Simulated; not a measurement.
# Ag3Au: a trial structure relaxed, part 2 of 2

Aim: relax Ag3Au from this start, structure listed in a database for this formula (Pm-3m, No. 221), and see where it ends.

DFT PBE, scalar-relativistic, plane waves, PAW.

**4. Changed: xc_grid 3, hubbard.sites [{species: Au, l: d, u_eff: 1.0}], hubbard.double_counting fll, dr2_threshold 1.0e-08**

input.yaml

```yaml
crystal:
  lattice:
    - [4.1473487291, 0.0, 0.0]
    - [0.0, 4.1473487291, 0.0]
    - [0.0, 0.0, 4.1473487291]
  atoms:
    - { symbol: Ag, position: [0.5, 0.0, 0.5] }
    - { symbol: Ag, position: [0.0, 0.5, 0.5] }
    - { symbol: Ag, position: [0.5, 0.5, 0.0] }
    - { symbol: Au, position: [0.0, 0.0, 0.0] }
basis:
  ecutwfc: 420
  xc_grid: 3
kpoints:
  mp_grid: { grid: [12, 12, 12] }
hamiltonian:
  xc: pbe
  hubbard: { sites: [{ species: Au, l: d, u_eff: 1.0 }], double_counting: fll }
scf:
  occupations: { method: gaussian, width: 0.1 }
  convergence: { dr2_threshold: 1.0e-08 }
output:
  forces: true
  eigenvalues: true
  stress: true
```

Run with:

```
dft run input.yaml --threads 1 --pin off --max-ram 2560MiB --backend cpu --events-out ev --progress --plain --runs-dir out
```

The program printed:

```text
Warning: output.stress: scf.convergence.dr2_threshold = 1e-8 eV is looser than the 4e-10 eV advised for a printed stress (1e-10 eV for each atom of the cell: 4). What an SCF threshold leaves in a stress goes as its square root, and in the free energy as the threshold itself, and one threshold admits the most on a small cell: of the crystals measured, under no hybrid functional and no lock of the moments, on runs that ended without the residual-converged pass, on stresses that held no estimate of that error, the worst erred by over 100 MPa in a component at 1e-7 eV an atom and by under 5 at 1e-10. Set scf.convergence.dr2_threshold to 4e-10 eV or tighter. The threshold is an SCF's pass mark: one that does not reach it within its budget of iterations ends unconverged, or closes short of it on a stop that the run arms, and scf.convergence.dr2_threshold's page says what that costs each kind of run
Warning: RAYON_NUM_THREADS=1 ignored (pool sized by the plan → 1); use --threads N
Ag: projections on atomic orbitals take those of the free atom [Ar 3d10] 4s2 4p6 4d10 5s1, of charge +0.00 (hamiltonian.pseudopotentials.projection_atoms); the dataset's partial waves leave at most 1.2e-5 of an orbital's norm unspanned inside its sphere
Au: projections on atomic orbitals take those of the free atom [Kr 4d10 4f14] 5s2 5p6 5d10 6s1, of charge +0.00 (hamiltonian.pseudopotentials.projection_atoms); the dataset's partial waves leave at most 9.9e-5 of an orbital's norm unspanned inside its sphere
Engine: dft, x86_64-unknown-linux-gnu
Pseudopotentials: kind: paw
Pseudopotential: Ag, paw, valence charge 19, recommended cutoff 420 eV (normal), Ag.paw
Pseudopotential: Au, paw, valence charge 19, recommended cutoff 420 eV (normal), Au.paw
Functional definition: PBE
  parameter kappa = 0.804
  parameter beta = 0.06672455060314922
  exchange = pbe_x(kappa = kappa, mu = beta*pi^2/3)
  correlation = pbe_c(beta = beta)
Crystal: 4 atoms, lattice volume = 71.336 Å³
Basis set: ecut = 420 eV, 1365 PW (Γ), exchange–correlation on 90×90×90 points (27 copies of the dense FFT grid, shifted against one another)
Bands: 46, of which v1, the nominal top of the filled ones, is band 38 counted from 1 (37 counted from 0)
Symmetry: 48 space group operations
Space group: Pm-3m (ITA 221), of the structure as read, at distance tolerance 4.1e-5 Å
k-points: 84 of 1728
Non-local potential: Ag, projectors of the file, l = 0: 3, l = 1: 2, l = 2: 2, l = 3: 1
Non-local potential: Au, projectors of the file, l = 0: 3, l = 1: 2, l = 2: 2, l = 3: 1
PAW form: soft (Blöchl's): semilocal exchange-correlation on the pseudo side does not see the compensation charge
PAW one-centre angular grid: Ag, 590 points (default); XC on 64 Gauss nodes
PAW one-centre angular grid: Au, 590 points (default); XC on 64 Gauss nodes
Initial density: superposition of atomic densities (chi_scale 0.1, normalization cell, long waves kept (reshape's long-wave potential 0.00 eV rms))
Initial wavefunctions: pseudopotential atomic-orbital guess
Functional: x = pbe(κ = 0.804, μ = 0.2195149727645171), c = pbe(β = 0.06672455060314922)
SCF iter   1: F=—  HF=-35925.411689 eV  |F-HF|=—  |Δ(HF+E_count)|=         —  Δρ=1.39e-1  dr2=2.50e1  ethr=3.10e-3  ⟨swp⟩=5.5  Hψ=12377  notcnv=0  defer=56
preconditioner: auto → Kerker (q_TF=auto, 2.757 Å⁻¹)  [metal: Δε(μ)=0.041 eV  Ē_g=10.605 eV  σ=0.100 eV  W_gap=0.23  n_scr=26 (ndim 8)  ℏωp=29.2 eV  f_vac=0.000  D(μ)=1.22/eV (n_scr^D=6)]
SCF iter   2: F=—  HF=-35921.189750 eV  |F-HF|=—  |Δ(HF+E_count)|=    4.22e0  Δρ=2.78e-2  dr2=9.17e-1  ethr=3.10e-3  ⟨swp⟩=3.0  Hψ=8557  notcnv=0  defer=227
SCF iter   3: F=—  HF=-35921.097025 eV  |F-HF|=—  |Δ(HF+E_count)|=   9.27e-2  Δρ=1.51e-2  dr2=2.46e-1  ethr=1.21e-3  ⟨swp⟩=2.0  Hψ=4945  notcnv=0  defer=234
SCF iter   4: F=—  HF=-35921.078342 eV  |F-HF|=—  |Δ(HF+E_count)|=   1.87e-2  Δρ=4.44e-3  dr2=2.29e-2  ethr=3.24e-4  ⟨swp⟩=2.0  Hψ=7542  notcnv=0  defer=233
SCF iter   5: F=—  HF=-35921.072542 eV  |F-HF|=—  |Δ(HF+E_count)|=   5.80e-3  Δρ=1.85e-3  dr2=5.04e-3  ethr=3.01e-5  ⟨swp⟩=2.2  Hψ=6289  notcnv=0  defer=233
SCF iter   6: F=—  HF=-35921.071562 eV  |F-HF|=—  |Δ(HF+E_count)|=   9.81e-4  Δρ=7.54e-4  dr2=7.15e-4  ethr=6.63e-6  ⟨swp⟩=2.1  Hψ=6745  notcnv=0  defer=233
SCF iter   7: F=—  HF=-35921.071406 eV  |F-HF|=—  |Δ(HF+E_count)|=   1.55e-4  Δρ=1.40e-4  dr2=1.50e-5  ethr=9.41e-7  ⟨swp⟩=2.0  Hψ=5360  notcnv=0  defer=233
SCF iter   8: F=—  HF=-35921.071420 eV  |F-HF|=—  |Δ(HF+E_count)|=   1.42e-5  Δρ=4.61e-5  dr2=2.70e-6  ethr=1.97e-8  ⟨swp⟩=2.1  Hψ=6207  notcnv=0  defer=233
SCF iter   9: F=—  HF=-35921.071412 eV  |F-HF|=—  |Δ(HF+E_count)|=   8.50e-6  Δρ=1.30e-5  dr2=2.09e-7  ethr=3.56e-9  ⟨swp⟩=2.1  Hψ=5306  notcnv=0  defer=233
SCF iter  10: F=-35921.071412 eV  HF=-35921.071412 eV  |F-HF|=2.70e-9  |Δ(HF+E_count)|=   3.17e-8  Δρ=2.98e-6  dr2=5.66e-9  ethr=1.32e-11  ⟨swp⟩=9.5  Hψ=20160  notcnv=0
SCF 1 converged in 10 iterations: F = -35921.071412 eV  dr2 = 5.66e-9
SCF converged after 10 iterations
Free energy (F): -35921.071412 eV
Harris-Foulkes:  -35921.071412 eV  (|F-HF|=2.70e-9)
Internal energy: -35921.065944 eV  (E = F + TS)
E sigma→0 (E₀):  -35921.068678 eV
Entropy (-TS):   -0.005468 eV (-1.367 meV/atom)
Fermi energy:    17.100410 eV
--- Per-component energies (eV) ---
  E_band       = -981.521702
  E_kinetic    = 2185.709884
  E_local      = -8564.773729  (includes V_loc(G=0)·N_el)
  E_nonlocal   = 314.597989
  E_hartree    = 3831.711733
  E_xc         = -782.020028
  E_vxc        = -979.091805  (∫ρ·V_xc dr)
  E_hubbard    = 0.093080  (on-site DFT+U / exact-exchange correction)
  E_vhub       = -4.718807  (the Hubbard potential's part of the band-sum identity)
  E_paw        = -21413.087994  (= ΣΔE_a)
  E_vpaw       = -1596.675269  (= ΣTr[D̂ρ^β])
  E_aug_tail   = 0.002470  (compensation charges beyond the density's cutoff)
  E_ewald      = -11493.299349
  E_smearing   = -0.005468  (= −TS)
  E_closure    = -0.000000  (closes the sum)
  Σ components = -35921.071412   (vs F -35921.071412, Δ=0.00e0)
--- Forces (eV/Å), atoms counted from 1 ---
  atom   1  Ag    -0.00000000    -0.00000000     0.00000000
  atom   2  Ag     0.00000000    -0.00000000     0.00000000
  atom   3  Ag     0.00000000     0.00000000     0.00000000
  atom   4  Au    -0.00000000    -0.00000000     0.00000000
  max |Σ_I F_I| component: 1.20e-28 eV/Å
--- Stress (GPa, compression-positive) ---
        0.136827      -0.000000       0.000000
        0.000000       0.136827       0.000000
        0.000000      -0.000000       0.136827
  P = ⅓ Tr σ = 0.1368 GPa (1.368 kbar)
--- Band table (eV; the first three rows and the last of 84) ---
  k-point 0: bands = ["-88.0347", "-74.7181", "-74.7048", "-74.7048", "-39.4856", "-39.4856", "-39.4856", "-38.2412", "-38.2412", "-38.2412", "-38.1775", "-38.1775", "-38.1775", "-38.1484", "-38.1484", "-38.1484", "9.1174", "10.7152", "10.7152", "10.8780", "10.9234", "10.9234", "10.9234", "12.4534", "12.4534", "12.4534", "13.4889", "13.4889", "14.1685", "14.3691", "14.3691", "14.3754", "14.3754", "14.3754", "14.7247", "14.7247", "14.7247", "18.6413", "18.6413", "18.6413", "22.2551", "23.9599", "23.9599", "27.3738", "27.3738", "27.3738"]
  k-point 1: bands = ["-88.0347", "-74.7178", "-74.7050", "-74.7048", "-39.4855", "-39.4855", "-39.4855", "-38.2404", "-38.2404", "-38.2398", "-38.1778", "-38.1778", "-38.1776", "-38.1500", "-38.1490", "-38.1490", "9.1891", "10.7518", "10.7528", "10.9129", "10.9461", "10.9584", "10.9584", "12.4244", "12.4800", "12.4800", "13.4599", "13.5008", "14.1396", "14.2826", "14.2826", "14.3279", "14.3439", "14.3755", "14.6175", "14.6175", "14.7245", "18.1295", "18.8500", "18.8500", "22.4659", "23.9452", "24.3722", "27.2004", "27.2127", "27.2178"]
  k-point 2: bands = ["-88.0347", "-74.7172", "-74.7056", "-74.7047", "-39.4853", "-39.4853", "-39.4853", "-38.2382", "-38.2382", "-38.2356", "-38.1784", "-38.1784", "-38.1778", "-38.1550", "-38.1509", "-38.1509", "9.3999", "10.8539", "10.8606", "11.0131", "11.0168", "11.0632", "11.0632", "12.3400", "12.5591", "12.5591", "13.3782", "13.5358", "13.9843", "13.9843", "14.0474", "14.2082", "14.2801", "14.3756", "14.3991", "14.3991", "14.7238", "17.0580", "19.3997", "19.3997", "22.6761", "23.9034", "25.5639", "26.6131", "26.6810", "26.6810"]
  k-point 83: bands = ["-88.0347", "-74.7097", "-74.7097", "-74.7097", "-39.4871", "-39.4871", "-39.4871", "-38.2800", "-38.2197", "-38.2197", "-38.2197", "-38.1638", "-38.1638", "-38.1455", "-38.1455", "-38.1455", "10.5967", "10.7857", "10.7857", "10.7857", "12.3665", "12.3665", "12.4213", "12.4213", "12.4213", "12.4710", "12.4710", "12.4710", "14.1892", "14.1892", "14.1892", "14.4017", "14.4017", "14.4017", "14.4258", "14.4258", "16.7087", "16.7087", "16.7087", "16.7643", "18.9344", "20.8704", "20.8704", "20.8704", "31.8887", "31.8887"]
Occupation matrices written to <dir>
```

It took 14 s on 1 thread of Intel Xeon Platinum 8488C (Sapphire Rapids), shared host; peak memory 0.7 GiB.

| run | ending | energy change | pressure (GPa) | gap (eV) | force (eV/Å) | cycles | time |
| --- | --- | --- | --- | --- | --- | --- | --- |
| step 3 | converged | 0 | 0.0 | 0.00 | 0.00 | - | 46 s |
| variant | converged | +24.4 meV/atom (U changed: no physical gain or loss) | 0.1 | 0.00 | 0.00 | 10 | 14 s |

Changing the numerical grids, Hubbard U and convergence setting moves the energy by +24.4 meV/atom. The U term adds an energy of its own, so the shift says nothing about which run is better.

**5. Results**

This closing draws on all 2 parts. Changes of volume or cell count from the first structure of part 1.

Formation energies count from the elements, computed with the same settings in runs not shown here.

| quantity | value |
| --- | --- |
| cell | a = 4.147 Å, b = 4.147 Å, c = 4.147 Å, α = 90.00°, β = 90.00°, γ = 90.00° |
| space group | Pm-3m (No. 221) |
| volume | 17.83 Å³/atom |
| gap on the mesh | none (metal) |
| formation energy from the elements | -0.047 eV/atom |

What this shows: The space group stayed Pm-3m, and from the first guess the volume went from 17.37 to 17.83 Å³/atom. With -0.05 eV/atom it lies under the elements, which doesn't yet make it stable against other compounds of them. The runs treat Au without spin-orbit coupling.
